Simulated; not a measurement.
# GaP− (quartet): PBE, r2SCAN, PBE0, B3LYP, wB97M-V, B2PLYP over vertical spin and charge gaps, aug-cc-pVTZ, part 2 of 3

Gaussian basis; aug-cc-pVTZ, all electrons in the functionals, frozen cores in the correlation of double hybrids and RPA. Earlier steps stand in the parts before.

## 13. PBE0, charge -1, doublet

in.yaml

```yaml
crystal:
  periodic: [false, false, false]
  atoms:
    - {symbol: P, position_ang: [0.000000, 0.000000, 0.000000]}
    - {symbol: Ga, position_ang: [0.000000, 0.000000, 2.354100]}
basis:
  gaussian: {orbitals: aug-cc-pVTZ}
total_charge: -1
magnetization: {spin_polarized: true, initial_magnetization: 1}
hamiltonian: {xc: {name: PBE0}}
output: {orbitals: {seedname: orbitals}}
```

On the command line:

```sh
dft run in.yaml --threads 2 --pin off --events-out ev --progress --plain --max-ram 24576MiB --backend cuda --devices 0, --max-vram 18GiB
```

Standard output, cut to the lines that bear on the results:

```text
Functional definition: PBE0
  name "PBE0"
  cite "Adamo & Barone, J. Chem. Phys. 110, 6158 (1999) doi:10.1063/1.478522"
  cite "Perdew, Burke & Ernzerhof, Phys. Rev. Lett. 77, 3865 (1996) doi:10.1103/PhysRevLett.77.3865"
  parent pbe
[...]
835 factors; their error is unknown
[...]
mean field -61657.64615755 eV, -2265.8767032362 hartree, gradient 9.3e-6 eV, S^2 0.759656; 6 other end points of the search recorded, 0 dependent functions left out
reference -61657.64618576 eV, -2265.8767042730 hartree; 24, 23 occupied and 85, 86 virtual orbitals, 835 factors
Total energy: -61657.64618576 eV, -2265.8767042730 hartree
```

Run time: 10 s. Hardware: 1 × H100 (card shared with other runs) with 2 threads of AMD EPYC 7R13, shared host; peak host memory 0.8 GiB.

From the report: ⟨S²⟩ of the determinant 0.760 (pure doublet: 0.75).

From charge -1, quartet: -36.3 kcal/mol.

Orbitals, density, ELF and potential are computed afterwards from the orbital file.

Frontier orbitals at PBE0/aug-cc-pVTZ (alpha spin), with the share of their density that lies nearest to each atom:

| orbital | energy (eV) | lies on |
| --- | --- | --- |
| HOMO-1 | -0.63 | P1 83 %; Ga2 17 % |
| HOMO | -0.52 | P1 52 %; Ga2 48 % |
| LUMO | 2.81 | Ga2 82 %; P1 18 % |

ELF in a plane through or near 2 of the atoms.

Ten even steps from ' ' (0.00) to '@' (0.97):
```
          ....::--========--::....  ............        
      ..::::--==++++****++==--::....::::--------::..    
    ..::--==++******##****++==--::::--==++******==--..  
    ::--++++**##########**++++==--==++**##%%%%%%##++--..
  ..::==****##%%%%%%%%####**++======++**##%%%%%%%%##==::
  ::--++####%%%%%%%%%%%%####**==----==++##%%@@@@@@%%##--
..::==**%%%%@@@@@@%%%%%%%%##**==::..::--++%%@@@@@@@@%%++
..--++##%%%%@@@@**--==##%%##**--..::::::--**@@@@@@@@@@##
..--++##%%@@@@**..--::--####**::--****==::==%%@@@@@@@@##
..--**##%%@@@@--==%%##::**##++::++**--**--==%%@@@@@@@@%%
..--**##%%@@@@--++####::**##++::++**--**--==%%@@@@@@@@%%
..--++##%%@@@@**..++----####**::--**##++::==%%@@@@@@@@##
..--++##%%%%@@@@++--==**%%##**--..::--::--**@@@@@@@@@@##
..::==**%%%%@@@@@@%%%%%%%%##**==::::::--++%%@@@@@@@@%%++
  ::--++####%%%%%%%%%%%%####**==----==++##%%@@@@@@%%##--
  ..::==****##%%%%%%%%####**++======++**%%%%@@%%%%##==::
    ::--++++**##########**++++==--==++**##%%%%%%##++--..
    ..::--==++******##****++==--::::--==++******==--..  
      ..::::--==++++****++==--::....::::--------::..    
          ....::--========--::....  ..........          
```
The map spans 7.6 Å across and 5.2 Å up, centred on the molecule. Atoms in the plane (x, y in Å): P1 (-1.2, 0.0), Ga2 (1.2, 0.0).

log10 of the density (e/Å³) in the same plane.

Ten even steps from ' ' (-3.4) to '@' (2.1):
```
      ..........::::::::::::::::..................      
    ......::::::::::::::::::::::::::::::::::..........  
  ......::::::------------------------::::::::::::......
  ....::::::--------------------------------::::::::....
....::::--------==========----------------------::::....
....::::----================================------::::..
..::::----====++++++++++++========++++++======----::::::
..::::--====++++++++++++++++++++++******++======----::::
..::----====++++**####**++++++++**%%%%##**++====----::::
..::----====++**##@@%%**++++++**##@@@@%%**++======--::::
..::----====++**##@@@@**++++++**##@@@@%%**++======--::::
..::----====++++**####**++++++++**%%%%##**++====----::::
..::::--====++++++**++++++++++++++******++======----::::
..::::----====++++++++++++========++++++======----::::::
....::::----================================------::::..
....::::--------==========----------------------::::....
  ....::::------------------------------------::::::....
  ......::::::------------------------::::::::::::......
    ......::::::::::::::::::::::::::::::::::..........  
      ..........::::::::::::::::..................      
```
The map spans 7.6 Å across and 5.2 Å up, centred on the molecule. Atoms in the plane (x, y in Å): P1 (-1.2, 0.0), Ga2 (1.2, 0.0).

On the surface of density 0.002 e/bohr³ the electrostatic potential runs from -5.50 V near P1 to -3.37 V near Ga2.

The spin density lies nearest to P1 87 %; Ga2 13 %.

## 14. PBE0, charge -1, sextet

Changes to in.yaml since step 13:

```diff
@@ -8,3 +8,3 @@
 total_charge: -1
-magnetization: {spin_polarized: true, initial_magnetization: 1}
+magnetization: {spin_polarized: true, initial_magnetization: 5}
 hamiltonian: {xc: {name: PBE0}}
```

Same command.

Standard output, cut to the lines that bear on the results:

```text
Functional definition: PBE0
  name "PBE0"
  cite "Adamo & Barone, J. Chem. Phys. 110, 6158 (1999) doi:10.1063/1.478522"
  cite "Perdew, Burke & Ernzerhof, Phys. Rev. Lett. 77, 3865 (1996) doi:10.1103/PhysRevLett.77.3865"
  parent pbe
[...]
835 factors; their error is unknown
[...]
mean field -61654.16734655 eV, -2265.7488592901 hartree, gradient 5.2e-5 eV, S^2 8.755981; 8 other end points of the search recorded, 0 dependent functions left out
reference -61654.16737761 eV, -2265.7488604315 hartree; 26, 21 occupied and 83, 88 virtual orbitals, 835 factors
Total energy: -61654.16737761 eV, -2265.7488604315 hartree
```

Wall time 6 s (1 × H100 (card shared with other runs) with 2 threads of AMD EPYC 7R13, shared host); peak host memory 0.8 GiB.

From the report: ⟨S²⟩ of the determinant 8.756 (pure sextet: 8.75).

From charge -1, quartet: +43.9 kcal/mol.

## 15. PBE0, charge 0, triplet

Changes to in.yaml since step 14:

```diff
@@ -7,4 +7,3 @@
   gaussian: {orbitals: aug-cc-pVTZ}
-total_charge: -1
-magnetization: {spin_polarized: true, initial_magnetization: 5}
+magnetization: {spin_polarized: true, initial_magnetization: 2}
 hamiltonian: {xc: {name: PBE0}}
```

The command is unchanged.

Standard output, cut to the lines that bear on the results:

```text
Functional definition: PBE0
  name "PBE0"
  cite "Adamo & Barone, J. Chem. Phys. 110, 6158 (1999) doi:10.1063/1.478522"
  cite "Perdew, Burke & Ernzerhof, Phys. Rev. Lett. 77, 3865 (1996) doi:10.1103/PhysRevLett.77.3865"
  parent pbe
[...]
835 factors; their error is unknown
[...]
mean field -61655.76685876 eV, -2265.8076402798 hartree, gradient 8.0e-6 eV, S^2 2.007843; 2 other end points of the search recorded, 0 dependent functions left out
reference -61655.76689354 eV, -2265.8076415579 hartree; 24, 22 occupied and 85, 87 virtual orbitals, 835 factors
Total energy: -61655.76689354 eV, -2265.8076415579 hartree
```

Wall time 4.5 s (1 × H100 (card shared with other runs) with 2 threads of AMD EPYC 7R13, shared host); peak host memory 0.8 GiB.

From the report: ⟨S²⟩ of the determinant 2.008 (pure triplet: 2.00).

From charge -1, quartet: +7.0 kcal/mol.

## 16. PBE0, charge 0, quintet

Changes to in.yaml since step 15:

```diff
@@ -7,3 +7,3 @@
   gaussian: {orbitals: aug-cc-pVTZ}
-magnetization: {spin_polarized: true, initial_magnetization: 2}
+magnetization: {spin_polarized: true, initial_magnetization: 4}
 hamiltonian: {xc: {name: PBE0}}
```

The command is unchanged.

Standard output, cut to the lines that bear on the results:

```text
Functional definition: PBE0
  name "PBE0"
  cite "Adamo & Barone, J. Chem. Phys. 110, 6158 (1999) doi:10.1063/1.478522"
  cite "Perdew, Burke & Ernzerhof, Phys. Rev. Lett. 77, 3865 (1996) doi:10.1103/PhysRevLett.77.3865"
  parent pbe
[...]
835 factors; their error is unknown
[...]
mean field -61653.74846547 eV, -2265.7334656942 hartree, gradient 4.5e-5 eV, S^2 6.007461; 1 other end points of the search recorded, 0 dependent functions left out
reference -61653.74850761 eV, -2265.7334672431 hartree; 25, 21 occupied and 84, 88 virtual orbitals, 835 factors
Total energy: -61653.74850761 eV, -2265.7334672431 hartree
```

Wall time 3.9 s (1 × H100 (card shared with other runs) with 2 threads of AMD EPYC 7R13, shared host); peak host memory 0.79 GiB.

From the report: ⟨S²⟩ of the determinant 6.007 (pure quintet: 6.00).

From charge -1, quartet: +53.6 kcal/mol.

The fields below are evaluated on a grid from the run's orbitals.

Frontier orbitals at PBE0/aug-cc-pVTZ (alpha spin), with the share of their density that lies nearest to each atom:

```csv
orbital,energy (eV),lies on
HOMO,-3.66,Ga2 85 %; P1 15 %
LUMO,-1.92,Ga2 86 %; P1 14 %
```

ELF in a plane through or near 2 of the atoms.

Ten even steps from '0' (0.00) to '9' (0.94):
```
0000000000000001357776431000
0000000100000002578988653100
0000112332100003689999874200
0001345665310014799999986200
0002456776421114799999986300
0013568888753224677899986310
0024789998875444333457886310
0025789963367653122224665300
0035889613237752366522554200
0136889348726752574732454200
0136889358726752564732444200
0035889615337752377522554200
0025789963367653223225665300
0024789998775444333467886310
0013568888753224677899986310
0002456776421114799999986300
0001345665310014799999986200
0000112332100003689999874200
0000000100000002578998653100
0000000000000001367776431000
```
The map spans 7.6 Å across and 5.2 Å up, centred on the molecule. Atoms in the plane (x, y in Å): P1 (-1.2, 0.0), Ga2 (1.2, 0.0).

On the surface of density 0.002 e/bohr³ the electrostatic potential runs from -0.73 to 1.85 V.

The spin density lies nearest to P1 62 %; Ga2 38 %.

## 17. B3LYP, charge -1, quartet

in.yaml

```yaml
crystal:
  periodic: [false, false, false]
  atoms:
    - {symbol: P, position_ang: [0.000000, 0.000000, 0.000000]}
    - {symbol: Ga, position_ang: [0.000000, 0.000000, 2.354100]}
basis:
  gaussian: {orbitals: aug-cc-pVTZ}
total_charge: -1
magnetization: {spin_polarized: true, initial_magnetization: 3}
hamiltonian: {xc: {name: B3LYP}}
```

Same command.

Standard output, cut to the lines that bear on the results:

```text
Functional definition: B3LYP
  name "B3LYP"
  cite "Stephens, Devlin, Chabalowski & Frisch, J. Phys. Chem. 98, 11623 (1994) doi:10.1021/j100096a001"
  cite "Becke, Phys. Rev. A 38, 3098 (1988) doi:10.1103/PhysRevA.38.3098"
  cite "Lee, Yang & Parr, Phys. Rev. B 37, 785 (1988) doi:10.1103/PhysRevB.37.785"
  cite "Vosko, Wilk & Nusair, Can. J. Phys. 58, 1200 (1980) doi:10.1139/p80-159"
[...]
828 factors; their error is unknown
[...]
mean field -61668.35019341 eV, -2266.2700692988 hartree, gradient 3.6e-6 eV, S^2 3.759246; 18 other end points of the search recorded, 0 dependent functions left out
reference -61668.35036492 eV, -2266.2700756015 hartree; 25, 22 occupied and 84, 87 virtual orbitals, 828 factors
Total energy: -61668.35036492 eV, -2266.2700756015 hartree
```

It took 12 s on 1 × H100 (card shared with other runs) with 2 threads of AMD EPYC 7R13, shared host; peak host memory 0.79 GiB.

From the report: ⟨S²⟩ of the determinant 3.759 (pure quartet: 3.75).

## 18. B3LYP, charge -1, doublet

Changes to in.yaml since step 17:

```diff
@@ -8,3 +8,3 @@
 total_charge: -1
-magnetization: {spin_polarized: true, initial_magnetization: 3}
+magnetization: {spin_polarized: true, initial_magnetization: 1}
 hamiltonian: {xc: {name: B3LYP}}
```

Launched as before.

Standard output, cut to the lines that bear on the results:

```text
Functional definition: B3LYP
  name "B3LYP"
  cite "Stephens, Devlin, Chabalowski & Frisch, J. Phys. Chem. 98, 11623 (1994) doi:10.1021/j100096a001"
  cite "Becke, Phys. Rev. A 38, 3098 (1988) doi:10.1103/PhysRevA.38.3098"
  cite "Lee, Yang & Parr, Phys. Rev. B 37, 785 (1988) doi:10.1103/PhysRevB.37.785"
  cite "Vosko, Wilk & Nusair, Can. J. Phys. 58, 1200 (1980) doi:10.1139/p80-159"
[...]
828 factors; their error is unknown
[...]
mean field -61670.05229332 eV, -2266.3326203166 hartree, gradient 8.9e-6 eV, S^2 0.756986; 8 other end points of the search recorded, 0 dependent functions left out
reference -61670.05246457 eV, -2266.3326266101 hartree; 24, 23 occupied and 85, 86 virtual orbitals, 828 factors
Total energy: -61670.05246457 eV, -2266.3326266101 hartree
```

Run time: 13 s. Hardware: 1 × H100 (card shared with other runs) with 2 threads of AMD EPYC 7R13, shared host; peak host memory 0.8 GiB.

From the report: ⟨S²⟩ of the determinant 0.757 (pure doublet: 0.75).

From charge -1, quartet: -39.3 kcal/mol.

## 19. B3LYP, charge -1, sextet

Changes to in.yaml since step 18:

```diff
@@ -8,3 +8,3 @@
 total_charge: -1
-magnetization: {spin_polarized: true, initial_magnetization: 1}
+magnetization: {spin_polarized: true, initial_magnetization: 5}
 hamiltonian: {xc: {name: B3LYP}}
```

Launched as before.

Standard output, cut to the lines that bear on the results:

```text
Functional definition: B3LYP
  name "B3LYP"
  cite "Stephens, Devlin, Chabalowski & Frisch, J. Phys. Chem. 98, 11623 (1994) doi:10.1021/j100096a001"
  cite "Becke, Phys. Rev. A 38, 3098 (1988) doi:10.1103/PhysRevA.38.3098"
  cite "Lee, Yang & Parr, Phys. Rev. B 37, 785 (1988) doi:10.1103/PhysRevB.37.785"
  cite "Vosko, Wilk & Nusair, Can. J. Phys. 58, 1200 (1980) doi:10.1139/p80-159"
[...]
828 factors; their error is unknown
[...]
mean field -61666.19149850 eV, -2266.1907387241 hartree, gradient 3.1e-5 eV, S^2 8.754268; 10 other end points of the search recorded, 0 dependent functions left out
reference -61666.19166696 eV, -2266.1907449149 hartree; 26, 21 occupied and 83, 88 virtual orbitals, 828 factors
Total energy: -61666.19166696 eV, -2266.1907449149 hartree
```

Wall time 7.5 s (1 × H100 (card shared with other runs) with 2 threads of AMD EPYC 7R13, shared host); peak host memory 0.79 GiB.

From the report: ⟨S²⟩ of the determinant 8.754 (pure sextet: 8.75).

From charge -1, quartet: +49.8 kcal/mol.

## 20. B3LYP, charge 0, triplet

Changes to in.yaml since step 19:

```diff
@@ -7,4 +7,3 @@
   gaussian: {orbitals: aug-cc-pVTZ}
-total_charge: -1
-magnetization: {spin_polarized: true, initial_magnetization: 5}
+magnetization: {spin_polarized: true, initial_magnetization: 2}
 hamiltonian: {xc: {name: B3LYP}}
```

The command is unchanged.

Standard output, cut to the lines that bear on the results:

```text
Functional definition: B3LYP
  name "B3LYP"
  cite "Stephens, Devlin, Chabalowski & Frisch, J. Phys. Chem. 98, 11623 (1994) doi:10.1021/j100096a001"
  cite "Becke, Phys. Rev. A 38, 3098 (1988) doi:10.1103/PhysRevA.38.3098"
  cite "Lee, Yang & Parr, Phys. Rev. B 37, 785 (1988) doi:10.1103/PhysRevB.37.785"
  cite "Vosko, Wilk & Nusair, Can. J. Phys. 58, 1200 (1980) doi:10.1139/p80-159"
[...]
828 factors; their error is unknown
[...]
mean field -61668.08336312 eV, -2266.2602634665 hartree, gradient 5.7e-6 eV, S^2 2.007952; 8 other end points of the search recorded, 0 dependent functions left out
reference -61668.08356582 eV, -2266.2602709154 hartree; 24, 22 occupied and 85, 87 virtual orbitals, 828 factors
Total energy: -61668.08356582 eV, -2266.2602709154 hartree
```

It took 4.4 s on 1 × H100 (card shared with other runs) with 2 threads of AMD EPYC 7R13, shared host; peak host memory 0.8 GiB.

From the report: ⟨S²⟩ of the determinant 2.008 (pure triplet: 2.00).

From charge -1, quartet: +6.2 kcal/mol.

## 21. B3LYP, charge 0, quintet

Changes to in.yaml since step 20:

```diff
@@ -7,3 +7,3 @@
   gaussian: {orbitals: aug-cc-pVTZ}
-magnetization: {spin_polarized: true, initial_magnetization: 2}
+magnetization: {spin_polarized: true, initial_magnetization: 4}
 hamiltonian: {xc: {name: B3LYP}}
```

Launched as before.

Standard output, cut to the lines that bear on the results:

```text
Functional definition: B3LYP
  name "B3LYP"
  cite "Stephens, Devlin, Chabalowski & Frisch, J. Phys. Chem. 98, 11623 (1994) doi:10.1021/j100096a001"
  cite "Becke, Phys. Rev. A 38, 3098 (1988) doi:10.1103/PhysRevA.38.3098"
  cite "Lee, Yang & Parr, Phys. Rev. B 37, 785 (1988) doi:10.1103/PhysRevB.37.785"
  cite "Vosko, Wilk & Nusair, Can. J. Phys. 58, 1200 (1980) doi:10.1139/p80-159"
[...]
828 factors; their error is unknown
[...]
mean field -61665.87369060 eV, -2266.1790594989 hartree, gradient 3.5e-5 eV, S^2 6.005221; 1 other end points of the search recorded, 0 dependent functions left out
reference -61665.87390945 eV, -2266.1790675419 hartree; 25, 21 occupied and 84, 88 virtual orbitals, 828 factors
Total energy: -61665.87390945 eV, -2266.1790675419 hartree
```

It took 2.5 s on 1 × H100 (card shared with other runs) with 2 threads of AMD EPYC 7R13, shared host; peak host memory 0.79 GiB.

From the report: ⟨S²⟩ of the determinant 6.005 (pure quintet: 6.00).

From charge -1, quartet: +57.1 kcal/mol.

## 22. wB97M-V, charge -1, quartet

in.yaml

```yaml
crystal:
  periodic: [false, false, false]
  atoms:
    - {symbol: P, position_ang: [0.000000, 0.000000, 0.000000]}
    - {symbol: Ga, position_ang: [0.000000, 0.000000, 2.354100]}
basis:
  gaussian: {orbitals: aug-cc-pVTZ}
total_charge: -1
magnetization: {spin_polarized: true, initial_magnetization: 3}
hamiltonian: {xc: {name: wB97M-V}}
output: {orbitals: {seedname: orbitals}}
```

The command is unchanged.

Standard output, cut to the lines that bear on the results:

```text
Functional definition: wB97M-V
  name "wB97M-V"
  cite "Mardirossian & Head-Gordon, J. Chem. Phys. 144, 214110 (2016) doi:10.1063/1.4952647"
  cite "Becke, J. Chem. Phys. 107, 8554 (1997) doi:10.1063/1.475007"
  cite "Vydrov & Van Voorhis, J. Chem. Phys. 133, 244103 (2010) doi:10.1063/1.3521275"
  # Of w^i u^j: cxij and so on, Table III.
[...]
  gx(w, u) = 1 - cx + cx01*u + cx10*w
[...]
      + integral(e_c_pw_mod_opposite_spin*gos(b97_w_opposite, b97_u_opposite)) + vv10(b, c)
801 factors; their error is unknown
217 factors; integrals over basis functions are off by at most 1.1e-4 eV
[...]
mean field -61662.91989886 eV, -2266.0705096548 hartree, gradient 5.3e-6 eV, S^2 3.763982; 10 other end points of the search recorded, 0 dependent functions left out
reference -61662.91993027 eV, -2266.0705108090 hartree; 25, 22 occupied and 84, 87 virtual orbitals, 801 factors
Total energy: -61662.91993027 eV, -2266.0705108090 hartree
```

It took 14 s on 1 × H100 (card shared with other runs) with 2 threads of AMD EPYC 7R13, shared host; peak host memory 0.89 GiB.

From the report: ⟨S²⟩ of the determinant 3.764 (pure quartet: 3.75).

## 23. wB97M-V, charge -1, doublet

Changes to in.yaml since step 22:

```diff
@@ -8,3 +8,3 @@
 total_charge: -1
-magnetization: {spin_polarized: true, initial_magnetization: 3}
+magnetization: {spin_polarized: true, initial_magnetization: 1}
 hamiltonian: {xc: {name: wB97M-V}}
```

The command is unchanged.

Standard output, cut to the lines that bear on the results:

```text
Functional definition: wB97M-V
  name "wB97M-V"
  cite "Mardirossian & Head-Gordon, J. Chem. Phys. 144, 214110 (2016) doi:10.1063/1.4952647"
  cite "Becke, J. Chem. Phys. 107, 8554 (1997) doi:10.1063/1.475007"
  cite "Vydrov & Van Voorhis, J. Chem. Phys. 133, 244103 (2010) doi:10.1063/1.3521275"
  # Of w^i u^j: cxij and so on, Table III.
[...]
  gx(w, u) = 1 - cx + cx01*u + cx10*w
[...]
      + integral(e_c_pw_mod_opposite_spin*gos(b97_w_opposite, b97_u_opposite)) + vv10(b, c)
801 factors; their error is unknown
217 factors; integrals over basis functions are off by at most 1.1e-4 eV
[...]
mean field -61664.66300188 eV, -2266.1345675093 hartree, gradient 2.1e-6 eV, S^2 0.756775; 3 other end points of the search recorded, 0 dependent functions left out
reference -61664.66303578 eV, -2266.1345687551 hartree; 24, 23 occupied and 85, 86 virtual orbitals, 801 factors
Total energy: -61664.66303578 eV, -2266.1345687551 hartree
```

It took 18 s on 1 × H100 (card shared with other runs) with 2 threads of AMD EPYC 7R13, shared host; peak host memory 0.89 GiB.

From the report: ⟨S²⟩ of the determinant 0.757 (pure doublet: 0.75).

From charge -1, quartet: -40.2 kcal/mol.

## 24. wB97M-V, charge -1, sextet

Changes to in.yaml since step 23:

```diff
@@ -8,3 +8,3 @@
 total_charge: -1
-magnetization: {spin_polarized: true, initial_magnetization: 1}
+magnetization: {spin_polarized: true, initial_magnetization: 5}
 hamiltonian: {xc: {name: wB97M-V}}
```

Launched as before.

Standard output, cut to the lines that bear on the results:

```text
Functional definition: wB97M-V
  name "wB97M-V"
  cite "Mardirossian & Head-Gordon, J. Chem. Phys. 144, 214110 (2016) doi:10.1063/1.4952647"
  cite "Becke, J. Chem. Phys. 107, 8554 (1997) doi:10.1063/1.475007"
  cite "Vydrov & Van Voorhis, J. Chem. Phys. 133, 244103 (2010) doi:10.1063/1.3521275"
  # Of w^i u^j: cxij and so on, Table III.
[...]
  gx(w, u) = 1 - cx + cx01*u + cx10*w
[...]
      + integral(e_c_pw_mod_opposite_spin*gos(b97_w_opposite, b97_u_opposite)) + vv10(b, c)
801 factors; their error is unknown
217 factors; integrals over basis functions are off by at most 1.1e-4 eV
[...]
mean field -61660.87906742 eV, -2265.9955104826 hartree, gradient 1.8e-5 eV, S^2 8.757568; 2 other end points of the search recorded, 0 dependent functions left out
reference -61660.87909795 eV, -2265.9955116048 hartree; 26, 21 occupied and 83, 88 virtual orbitals, 801 factors
Total energy: -61660.87909795 eV, -2265.9955116048 hartree
```

Run time: 5.5 s. Hardware: 1 × H100 (card shared with other runs) with 2 threads of AMD EPYC 7R13, shared host; peak host memory 0.86 GiB.

From the report: ⟨S²⟩ of the determinant 8.758 (pure sextet: 8.75).

From charge -1, quartet: +47.1 kcal/mol.

## 25. wB97M-V, charge 0, triplet

Changes to in.yaml since step 24:

```diff
@@ -7,4 +7,3 @@
   gaussian: {orbitals: aug-cc-pVTZ}
-total_charge: -1
-magnetization: {spin_polarized: true, initial_magnetization: 5}
+magnetization: {spin_polarized: true, initial_magnetization: 2}
 hamiltonian: {xc: {name: wB97M-V}}
```

The command is unchanged.

Standard output, cut to the lines that bear on the results:

```text
Functional definition: wB97M-V
  name "wB97M-V"
  cite "Mardirossian & Head-Gordon, J. Chem. Phys. 144, 214110 (2016) doi:10.1063/1.4952647"
  cite "Becke, J. Chem. Phys. 107, 8554 (1997) doi:10.1063/1.475007"
  cite "Vydrov & Van Voorhis, J. Chem. Phys. 133, 244103 (2010) doi:10.1063/1.3521275"
  # Of w^i u^j: cxij and so on, Table III.
[...]
  gx(w, u) = 1 - cx + cx01*u + cx10*w
[...]
      + integral(e_c_pw_mod_opposite_spin*gos(b97_w_opposite, b97_u_opposite)) + vv10(b, c)
801 factors; their error is unknown
217 factors; integrals over basis functions are off by at most 1.1e-4 eV
[...]
mean field -61662.83192148 eV, -2266.0672765459 hartree, gradient 1.6e-6 eV, S^2 2.004294; 2 other end points of the search recorded, 0 dependent functions left out
reference -61662.83197421 eV, -2266.0672784837 hartree; 24, 22 occupied and 85, 87 virtual orbitals, 801 factors
Total energy: -61662.83197421 eV, -2266.0672784837 hartree
```

Wall time 7.5 s (1 × H100 (card shared with other runs) with 2 threads of AMD EPYC 7R13, shared host); peak host memory 0.89 GiB.

From the report: ⟨S²⟩ of the determinant 2.004 (pure triplet: 2.00).

From charge -1, quartet: +2.0 kcal/mol.

(Part 2 of 3 ends here.)
